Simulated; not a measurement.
# Ga2AsP: response to strain, displacements and fields, part 3 of 4

The task, for Ga2AsP: follow the modes with volume and put it under pressure.

DFT LDA, scalar-relativistic, plane waves, PAW. Earlier steps stand in the parts before.

## Step 5: The cell under 10 GPa

At a set pressure the run lowers the enthalpy E + PV, so the energy alone may rise along the way.

Input file input.yaml:

```yaml
crystal:
  lattice:
    - [1.920940168, 1.1090553231, 6.2782098423]
    - [-1.920940168, 1.1090553231, 6.2782098423]
    - [0.0, -2.2181106463, 6.2782098423]
  atoms:
    - { symbol: Ga, position: [0.9975063854, 0.9975063854, 0.9975063854] }
    - { symbol: Ga, position: [0.5025793969, 0.5025793969, 0.5025793969] }
    - { symbol: P, position: [0.6252164052, 0.6252164052, 0.6252164052] }
    - { symbol: As, position: [0.1246978026, 0.1246978026, 0.1246978026] }
basis:
  ecutwfc: 420
kpoints:
  mp_grid: { grid: [12, 12, 12] }
hamiltonian:
  xc: lda
scf:
  occupations: { method: fixed }
output:
  forces: true
  stress: true
  eigenvalues: true
relax:
  adjacent_minimum: "off"
  f_tol: 0.001
  max_steps: 60
  cell: { stress_tol: 0.02, p_target: 10.0 }
```

Run with:

```console
> dft run input.yaml --threads 2 --pin off --max-ram 6144MiB --backend cpu --events-out ev --progress --plain --runs-dir out
```

The log of the run:

```text
Warning: RAYON_NUM_THREADS=2 ignored (pool sized by the plan → 2); use --threads N
basis.fft_grid_basis auto: the FFT boxes are laid along the combinations [[1, 0, -1], [0, 1, -1], [0, 0, 1]] of the cell's own vectors, 3.842, 3.842 and 6.659 Å long. The dense box has 27×27×45 points. Along the cell's own vectors, as sized, it would have 45×45×45, 2.78 times as many. Of the 6 symmetry operations that the crystal satisfies within crystal.symmetry.tolerance (time reversal apart; of a slab, those that keep its plane) the dense box along the cell's own vectors carries 6, and the one as laid loses 4 of those. basis.fft_grid_basis: typed keeps the cell's own vectors: state it where this run's energies or levels are differenced outside the engine with another run's, or held beside a run that keeps those vectors.
Engine: dft, aarch64-unknown-linux-gnu
Pseudopotentials: kind: paw
Pseudopotential: Ga, paw, valence charge 13, recommended cutoff 420 eV (normal), Ga.paw
Pseudopotential: P, paw, valence charge 5, recommended cutoff 420 eV (normal), P.paw
Pseudopotential: As, paw, valence charge 15, recommended cutoff 420 eV (normal), As.paw
Functional definition: SPW92
  exchange = slater_x
  correlation = pw_c
Crystal: 4 atoms, lattice volume = 80.252 Å³
Basis set: ecut = 420 eV, 1527 PW (Γ), FFT grids on a1−a3, a2−a3, a3
Bands: 28, of which v1, the nominal top of the filled ones, is band 23 counted from 1 (22 counted from 0)
Symmetry: 6 space group operations
Space group: R3m (ITA 160), of the structure as read, at distance tolerance 4.3e-5 Å
k-points: 189 of 1728 (time reversal used)
Non-local potential: Ga, projectors of the file, l = 0: 2, l = 1: 2, l = 2: 3, l = 3: 1
Non-local potential: P, projectors of the file, l = 0: 2, l = 1: 2, l = 2: 2
Non-local potential: As, projectors of the file, l = 0: 2, l = 1: 2, l = 2: 3, l = 3: 1
PAW form: soft (Blöchl's): semilocal exchange-correlation on the pseudo side does not see the compensation charge
PAW frozen core: Ga, regenerated for the run's functional, and the local potential with it (the file was generated under x = pbe(κ = 0.804, μ = 0.2195149727645171), c = pbe(β = 0.06672455060314922))
PAW frozen core: P, regenerated for the run's functional, and the local potential with it (the file was generated under x = pbe(κ = 0.804, μ = 0.2195149727645171), c = pbe(β = 0.06672455060314922))
PAW frozen core: As, regenerated for the run's functional, and the local potential with it (the file was generated under x = pbe(κ = 0.804, μ = 0.2195149727645171), c = pbe(β = 0.06672455060314922))
PAW one-centre angular grid: Ga, 590 points (default); XC on 64 Gauss nodes
PAW one-centre angular grid: P, 110 points (default); XC on 64 Gauss nodes
PAW one-centre angular grid: As, 590 points (default); XC on 64 Gauss nodes
Initial density: superposition of atomic densities (neutral atoms: chi_scale 0, normalization atom), corrected by the library's trained network
Initial wavefunctions: pseudopotential atomic-orbital guess
Functional: x = slater, c = lda
SCF iter   1: F=—  HF=-12915.015163 eV  |F-HF|=—  |Δ(HF+E_count)|=         —  Δρ=6.08e-3  dr2=2.79e-2  ethr=1.77e-3  ⟨swp⟩=5.2  Hψ=20068  notcnv=0  defer=522
preconditioner: auto → Resta (q_TF=auto, 2.487 Å⁻¹)  ε∞=3.9  [insulator: Δε(μ)=1.143 eV  Ē_g=14.524 eV  n_scr=22 (ndim 8)  ℏωp=24.9 eV  f_vac=0.030  ε∞_Penn≈3.9]
SCF iter   2: F=—  HF=-12915.005054 eV  |F-HF|=—  |Δ(HF+E_count)|=   1.01e-2  Δρ=3.15e-3  dr2=5.58e-3  ethr=6.08e-5  ⟨swp⟩=2.6  Hψ=8115  notcnv=0  defer=565
SCF iter   3: F=—  HF=-12915.003818 eV  |F-HF|=—  |Δ(HF+E_count)|=   1.24e-3  Δρ=6.35e-4  dr2=3.04e-4  ethr=1.21e-5  ⟨swp⟩=3.0  Hψ=9223  notcnv=0  defer=565
SCF iter   4: F=—  HF=-12915.003766 eV  |F-HF|=—  |Δ(HF+E_count)|=   5.23e-5  Δρ=3.09e-4  dr2=6.23e-5  ethr=6.62e-7  ⟨swp⟩=2.0  Hψ=8984  notcnv=0  defer=538
SCF iter   5: F=—  HF=-12915.003725 eV  |F-HF|=—  |Δ(HF+E_count)|=   4.01e-5  Δρ=9.28e-5  dr2=7.68e-6  ethr=1.35e-7  ⟨swp⟩=2.0  Hψ=8614  notcnv=0  defer=470
SCF iter   6: F=—  HF=-12915.003727 eV  |F-HF|=—  |Δ(HF+E_count)|=   1.64e-6  Δρ=2.05e-5  dr2=4.15e-7  ethr=1.67e-8  ⟨swp⟩=2.0  Hψ=5970  notcnv=0  defer=473
SCF iter   7: F=-12915.003727 eV  HF=-12915.003727 eV  |F-HF|=5.52e-8  |Δ(HF+E_count)|=   4.41e-9  Δρ=6.67e-6  dr2=4.63e-8  ethr=2.17e-10  ⟨swp⟩=11.5  Hψ=33581  notcnv=0
SCF 1 converged in 7 iterations: F = -12915.003727 eV  dr2 = 4.63e-8
relax step   1: F+E_penalty+E_count = -12915.00372701 eV  Δ(F+E_penalty+E_count) = +0.000e0 eV  max|allowed force component| = 2.606e-4 eV/Å  Δτ_max = 0.0000 Å  P = +2.996 GPa  Ω = 80.252 Å³  (7 SCF iters, dr2 threshold 1.00e-7 eV, accepted)
Crystal: 4 atoms, lattice volume = 75.628 Å³
Basis set: ecut = 420 eV, 1479 PW (Γ), FFT grids on a1−a3, a2−a3, a3
Initial density: handed on by an earlier stage of this run
Initial wavefunctions: those handed on with the density
iter 1 solved again at ethr=2.38e-5 eV; its pass at ethr=3.10e-3 eV (dr2=1.09e-2 eV) is discarded
SCF iter   1: F=—  HF=-12914.834251 eV  |F-HF|=—  |Δ(HF+E_count)|=         —  Δρ=3.36e-3  dr2=1.10e-2  ethr=2.38e-5  ⟨swp⟩=2.8  Hψ=25278  notcnv=0  defer=566
preconditioner: auto → Resta (q_TF=auto, 2.511 Å⁻¹)  ε∞=4.0  [insulator: Δε(μ)=1.074 eV  Ē_g=14.764 eV  n_scr=22 (ndim 8)  ℏωp=25.6 eV  f_vac=0.007  ε∞_Penn≈4.0]
SCF iter   2: F=—  HF=-12914.831252 eV  |F-HF|=—  |Δ(HF+E_count)|=   3.00e-3  Δρ=1.86e-3  dr2=3.33e-3  ethr=2.38e-5  ⟨swp⟩=2.0  Hψ=6258  notcnv=0  defer=567
SCF iter   3: F=—  HF=-12914.830286 eV  |F-HF|=—  |Δ(HF+E_count)|=   9.67e-4  Δρ=3.51e-4  dr2=1.31e-4  ethr=7.23e-6  ⟨swp⟩=2.8  Hψ=7091  notcnv=0  defer=567
SCF iter   4: F=—  HF=-12914.830258 eV  |F-HF|=—  |Δ(HF+E_count)|=   2.77e-5  Δρ=2.09e-4  dr2=3.00e-5  ethr=2.85e-7  ⟨swp⟩=2.0  Hψ=9670  notcnv=0  defer=552
SCF iter   5: F=—  HF=-12914.830248 eV  |F-HF|=—  |Δ(HF+E_count)|=   1.02e-5  Δρ=6.31e-5  dr2=2.43e-6  ethr=6.52e-8  ⟨swp⟩=2.0  Hψ=9451  notcnv=0  defer=537
SCF iter   6: F=—  HF=-12914.830248 eV  |F-HF|=—  |Δ(HF+E_count)|=   5.17e-7  Δρ=2.37e-5  dr2=3.51e-7  ethr=8.70e-10  ⟨swp⟩=11.3  Hψ=33625  notcnv=0
SCF iter   7: F=-12914.830248 eV  HF=-12914.830248 eV  |F-HF|=2.17e-8  |Δ(HF+E_count)|=   7.88e-8  Δρ=8.43e-6  dr2=2.31e-8  ethr=7.63e-10  ⟨swp⟩=5.7  Hψ=22935  notcnv=0
SCF 2 converged in 7 iterations: F = -12914.830248 eV  dr2 = 2.31e-8
relax step   2: F+E_penalty+E_count = -12914.83024811 eV  Δ(F+E_penalty+E_count) = +1.735e-1 eV  max|allowed force component| = 9.071e-2 eV/Å  Δτ_max = 0.0034 Å  P = +9.423 GPa  Ω = 75.628 Å³  energy of the carried Pulay correction = +1.274e-3 eV  (7 SCF iters, dr2 threshold 4.00e-7 eV, accepted)
Crystal: 4 atoms, lattice volume = 75.233 Å³
iter 1 solved again at ethr=6.90e-7 eV; its pass at ethr=3.10e-3 eV (dr2=3.18e-4 eV) is discarded
SCF iter   1: F=—  HF=-12914.806921 eV  |F-HF|=—  |Δ(HF+E_count)|=         —  Δρ=6.13e-4  dr2=3.32e-4  ethr=6.90e-7  ⟨swp⟩=2.4  Hψ=23217  notcnv=0  defer=567
preconditioner: auto → Resta (q_TF=auto, 2.514 Å⁻¹)  ε∞=4.0  [insulator: Δε(μ)=1.024 eV  Ē_g=14.786 eV  n_scr=22 (ndim 8)  ℏωp=25.7 eV  f_vac=0.013  ε∞_Penn≈4.0]
SCF iter   2: F=—  HF=-12914.806841 eV  |F-HF|=—  |Δ(HF+E_count)|=   8.02e-5  Δρ=2.98e-4  dr2=6.34e-5  ethr=6.90e-7  ⟨swp⟩=2.0  Hψ=5983  notcnv=0  defer=567
SCF iter   3: F=—  HF=-12914.806823 eV  |F-HF|=—  |Δ(HF+E_count)|=   1.72e-5  Δρ=8.33e-5  dr2=6.69e-6  ethr=1.38e-7  ⟨swp⟩=2.0  Hψ=8274  notcnv=0  defer=567
SCF iter   4: F=—  HF=-12914.806822 eV  |F-HF|=—  |Δ(HF+E_count)|=   1.54e-6  Δρ=4.04e-5  dr2=1.28e-6  ethr=1.45e-8  ⟨swp⟩=2.0  Hψ=8513  notcnv=0  defer=567
SCF iter   5: F=-12914.806821 eV  HF=-12914.806821 eV  |F-HF|=1.69e-9  |Δ(HF+E_count)|=   7.98e-7  Δρ=1.30e-5  dr2=8.93e-8  ethr=8.70e-10  ⟨swp⟩=10.5  Hψ=31676  notcnv=0
SCF 3 converged in 5 iterations: F = -12914.806821 eV  dr2 = 8.93e-8
relax step   3: F+E_penalty+E_count = -12914.80682102 eV  Δ(F+E_penalty+E_count) = +2.343e-2 eV  max|allowed force component| = 4.025e-3 eV/Å  Δτ_max = 0.0056 Å  P = +10.058 GPa  Ω = 75.233 Å³  energy of the carried Pulay correction = +1.387e-3 eV  (5 SCF iters, dr2 threshold 4.00e-7 eV, accepted)
Crystal: 4 atoms, lattice volume = 75.269 Å³
iter 1 solved again at ethr=2.06e-9 eV; its pass at ethr=3.10e-3 eV (dr2=9.48e-7 eV) is discarded
SCF iter   1: F=—  HF=-12914.809035 eV  |F-HF|=—  |Δ(HF+E_count)|=         —  Δρ=3.52e-5  dr2=1.01e-6  ethr=2.06e-9  ⟨swp⟩=2.0  Hψ=22498  notcnv=0  defer=184
preconditioner: auto → Resta (q_TF=auto, 2.513 Å⁻¹)  ε∞=4.0  [insulator: Δε(μ)=1.018 eV  Ē_g=14.784 eV  n_scr=22 (ndim 8)  ℏωp=25.7 eV  f_vac=0.013  ε∞_Penn≈4.0]
SCF iter   2: F=—  HF=-12914.809035 eV  |F-HF|=—  |Δ(HF+E_count)|=   2.88e-7  Δρ=1.86e-5  dr2=2.69e-7  ethr=2.06e-9  ⟨swp⟩=2.0  Hψ=5758  notcnv=0  defer=184
SCF iter   3: F=—  HF=-12914.809035 eV  |F-HF|=—  |Δ(HF+E_count)|=   9.03e-8  Δρ=3.33e-6  dr2=1.09e-8  ethr=5.86e-10  ⟨swp⟩=2.2  Hψ=6943  notcnv=0  defer=184
SCF iter   4: F=-12914.809035 eV  HF=-12914.809035 eV  |F-HF|=5.69e-9  |Δ(HF+E_count)|=   1.91e-9  Δρ=2.32e-6  dr2=3.43e-9  ethr=2.05e-11  ⟨swp⟩=8.2  Hψ=28776  notcnv=0
SCF 4 converged in 4 iterations: F = -12914.809035 eV  dr2 = 3.43e-9
relax step   4: F+E_penalty+E_count = -12914.80903461 eV  Δ(F+E_penalty+E_count) = -2.214e-3 eV  max|allowed force component| = 4.949e-4 eV/Å  Δτ_max = 0.0002 Å  P = +9.999 GPa  Ω = 75.269 Å³  energy of the carried Pulay correction = +1.377e-3 eV  (4 SCF iters, dr2 threshold 9.43e-9 eV, accepted)
Initial wavefunctions: pseudopotential atomic-orbital guess (no wavefunctions were taken with the density)
iter 1 solved again at ethr=1.53e-8 eV; its pass at ethr=3.10e-3 eV (dr2=7.06e-6 eV) is discarded
SCF iter   1: F=—  HF=-12914.807820 eV  |F-HF|=—  |Δ(HF+E_count)|=         —  Δρ=7.02e-5  dr2=8.59e-7  ethr=1.53e-8  ⟨swp⟩=4.7  Hψ=35872  notcnv=0  defer=566
preconditioner: auto → Resta (q_TF=auto, 2.513 Å⁻¹)  ε∞=4.0  [insulator: Δε(μ)=1.018 eV  Ē_g=14.784 eV  n_scr=22 (ndim 8)  ℏωp=25.7 eV  f_vac=0.014  ε∞_Penn≈4.0]
SCF iter   2: F=—  HF=-12914.807821 eV  |F-HF|=—  |Δ(HF+E_count)|=   6.52e-7  Δρ=5.43e-5  dr2=8.57e-7  ethr=1.87e-9  ⟨swp⟩=2.0  Hψ=9125  notcnv=0  defer=537
SCF iter   3: F=—  HF=-12914.807821 eV  |F-HF|=—  |Δ(HF+E_count)|=   2.47e-8  Δρ=1.16e-5  dr2=2.94e-8  ethr=1.86e-9  ⟨swp⟩=2.0  Hψ=7512  notcnv=0  defer=534
SCF iter   4: F=—  HF=-12914.807821 eV  |F-HF|=—  |Δ(HF+E_count)|=   7.76e-8  Δρ=2.43e-6  dr2=3.84e-9  ethr=6.38e-11  ⟨swp⟩=2.4  Hψ=10072  notcnv=0  defer=532
SCF iter   5: F=—  HF=-12914.807821 eV  |F-HF|=—  |Δ(HF+E_count)|=  3.00e-10  Δρ=1.17e-6  dr2=4.97e-10  ethr=8.34e-12  ⟨swp⟩=2.0  Hψ=9479  notcnv=0  defer=531
SCF iter   6: F=—  HF=-12914.807821 eV  |F-HF|=—  |Δ(HF+E_count)|=   1.20e-9  Δρ=2.66e-7  dr2=2.63e-11  ethr=1.08e-12  ⟨swp⟩=2.0  Hψ=9478  notcnv=0  defer=531
SCF iter   7: F=-12914.807821 eV  HF=-12914.807821 eV  |F-HF|=0.00e0  |Δ(HF+E_count)|=  7.28e-12  Δρ=4.78e-8  dr2=1.64e-12  ethr=1.00e-12  ⟨swp⟩=12.7  Hψ=34524  notcnv=0
SCF 5 converged in 7 iterations: F = -12914.807821 eV  dr2 = 1.64e-12
relax step   5: F+E_penalty+E_count = -12914.80782098 eV  Δ(F+E_penalty+E_count) = +1.214e-3 eV  max|allowed force component| = 4.903e-4 eV/Å  Δτ_max = 0.0000 Å  P = +9.989 GPa  Ω = 75.269 Å³  stress off target by 1.17e-2 GPa  SCF on the basis re-selected at this cell (its energy is not comparable with the rows above)  (7 SCF iters)
basis re-selected at this cell: Δ(F+E_penalty+E_count) = +1.214e-3 eV, ΔP = -0.010 GPa vs the last step (what re-selecting the basis moved, of the pressure what is left beyond the Pulay correction that the steps carried, after the strain that the cell walked since its last selection, with what the two solves' SCF thresholds leave and, on support functions, any second-order correction that the steps lacked; it is no measure of the basis error at this ecutwfc). This SCF's stress stands 1.17e-2 GPa from its target on what of the cell is left free (relax.cell.stress_tol is 2.00e-2 GPa) and its largest allowed force component is 4.90e-4 eV/Å (relax.f_tol is 1.00e-3 eV/Å): within both
SCF converged after 7 iterations
Free energy (F): -12914.807821 eV
Harris-Foulkes:  -12914.807821 eV  (|F-HF|=0.00e0)
Internal energy: -12914.807821 eV  (E = F + TS)
E sigma→0 (E₀):  -12914.807821 eV
Fermi energy:    9.300823 eV
--- Per-component energies (eV) ---
  E_band       = -321.537993
  E_kinetic    = 415.027221
  E_local      = -6126.830563  (includes V_loc(G=0)·N_el)
  E_nonlocal   = 223.414692
  E_hartree    = 3018.507200
  E_xc         = -282.459035
  E_vxc        = -263.687383  (∫ρ·V_xc dr)
  E_paw        = -6118.126220  (= ΣΔE_a)
  E_vpaw       = -606.476158  (= ΣTr[D̂ρ^β])
  E_aug_tail   = -0.000267  (compensation charges beyond the density's cutoff)
  E_ewald      = -4049.990390
  E_core_change = 5.649541  (= ΣΔE_core)
  E_smearing   = -0.000000  (= −TS)
  E_closure    = 0.000000  (closes the sum)
  Σ components = -12914.807821   (vs F -12914.807821, Δ=0.00e0)
--- Forces (eV/Å), atoms counted from 1 ---
  atom   1  Ga     0.00000000     0.00000000    -0.00005494
  atom   2  Ga     0.00000000     0.00000000    -0.00049012
  atom   3  P     -0.00000000    -0.00000000     0.00019418
  atom   4  As     0.00000000    -0.00000000     0.00035154
  max |Σ_I F_I| component: 6.59e-7 eV/Å
--- Stress (GPa, compression-positive) ---
        9.988306       0.000000      -0.000000
        0.000000       9.988306      -0.000000
       -0.000000      -0.000000       9.990616
  P = ⅓ Tr σ = 9.9891 GPa (99.891 kbar)
--- Band table (eV; the first three rows and the last of 189) ---
  k-point 0: bands = ["-26.0676", "-26.0639", "-26.0639", "-26.0480", "-26.0480", "-6.0519", "-5.9494", "-5.9494", "-5.8568", "-5.8443", "-5.8443", "-5.7790", "-5.7790", "-5.6810", "-5.6810", "-4.4816", "-2.1026", "1.7063", "7.7678", "7.7678", "9.1750", "9.3008", "9.3008", "10.7110", "11.1934", "12.8343", "12.8343", "12.9765"]
  k-point 1: bands = ["-26.0675", "-26.0639", "-26.0638", "-26.0480", "-26.0479", "-6.0515", "-5.9550", "-5.9459", "-5.8557", "-5.8465", "-5.8431", "-5.7831", "-5.7766", "-5.6831", "-5.6810", "-4.3857", "-2.0407", "1.7761", "7.1001", "7.6455", "8.4214", "9.0048", "9.0480", "11.2878", "11.7914", "12.7519", "13.1657", "13.2686"]
  k-point 2: bands = ["-26.0672", "-26.0640", "-26.0635", "-26.0481", "-26.0476", "-6.0520", "-5.9690", "-5.9366", "-5.8569", "-5.8501", "-5.8397", "-5.7887", "-5.7700", "-5.6889", "-5.6806", "-4.1071", "-1.8634", "1.9627", "5.8981", "6.9929", "7.3514", "8.5011", "8.5330", "11.7570", "12.2959", "12.7396", "13.7143", "13.9367"]
  k-point 188: bands = ["-26.0676", "-26.0639", "-26.0639", "-26.0480", "-26.0480", "-6.0357", "-5.9466", "-5.9466", "-5.8925", "-5.8370", "-5.8370", "-5.7882", "-5.7882", "-5.6822", "-5.6822", "-3.7400", "-3.4467", "4.6666", "4.9640", "8.0481", "8.0481", "8.7349", "8.7349", "10.9983", "11.5825", "13.5627", "13.5627", "14.2154"]
--- Relaxed structure (4 steps of the walk, 4 accepted, 1 SCFs on fresh bases) ---
  F+E_penalty+E_count = -12914.80782098 eV   max|allowed force component| = 4.903e-4 eV/Å   (the final SCF, on the basis selected at the relaxed cell)
  cell:  # Å, volume = 75.2686 Å³
    - [1.8802332374795276, 1.0855531657817714, 6.146104052226038]
    - [-1.8802332374795276, 1.0855531657817714, 6.146104052226038]
    - [-1.0305051834882908e-33, -2.1711063316124903, 6.1461040522173915]
  atoms:
    - { symbol: Ga, position: [0.9973817751806922, 0.9973817751806922, 0.997381775180692] }
    - { symbol: Ga, position: [0.5027083226854405, 0.5027083226854405, 0.5027083226854405] }
    - { symbol: P, position: [0.6254091461506531, 0.6254091461506531, 0.6254091461506531] }
    - { symbol: As, position: [0.12450074608321435, 0.12450074608321435, 0.12450074608321433] }
```

It took 1.8 min on 2 threads of Arm Neoverse V2, shared host; peak memory 0.6 GiB.

The steps of the relaxation:

```
step  E - E(step 1) (eV/cell)  largest force component (eV/Å)  pressure (GPa)  volume (Å³)
   1                   0.0000                          0.0003            3.00        80.25
   2                   0.1735                          0.0907            9.42        75.63
   3                   0.1969                          0.0040           10.06        75.23
   4                   0.1947                          0.0005           10.00        75.27
   5                   0.1959                          0.0005            9.99        75.27
```

Step 1 is the start. Step 5 repeats the geometry before it on a plane-wave basis chosen anew for that cell, so its energy need not be comparable with the rows above.

Lengths and angles in the start's conventional setting:

«Before» is this run's own start.

|  | before | after | change |
| --- | --- | --- | --- |
| a (Å) | 3.842 | 3.760 | -2.1 % |
| b (Å) | 3.842 | 3.760 | -2.1 % |
| c (Å) | 18.835 | 18.438 | -2.1 % |
| volume (Å³/atom) | 20.06 | 18.82 | -6.2 % |
| shortest distance (Å) | 2.310 | 2.262 | -2.1 % |
| space group (0.01 Å) | R3m | R3m | same |

Forces and stress were held to the start's 6 operations: a distortion of lower symmetry was not tested.

[end of part 3 of 4]
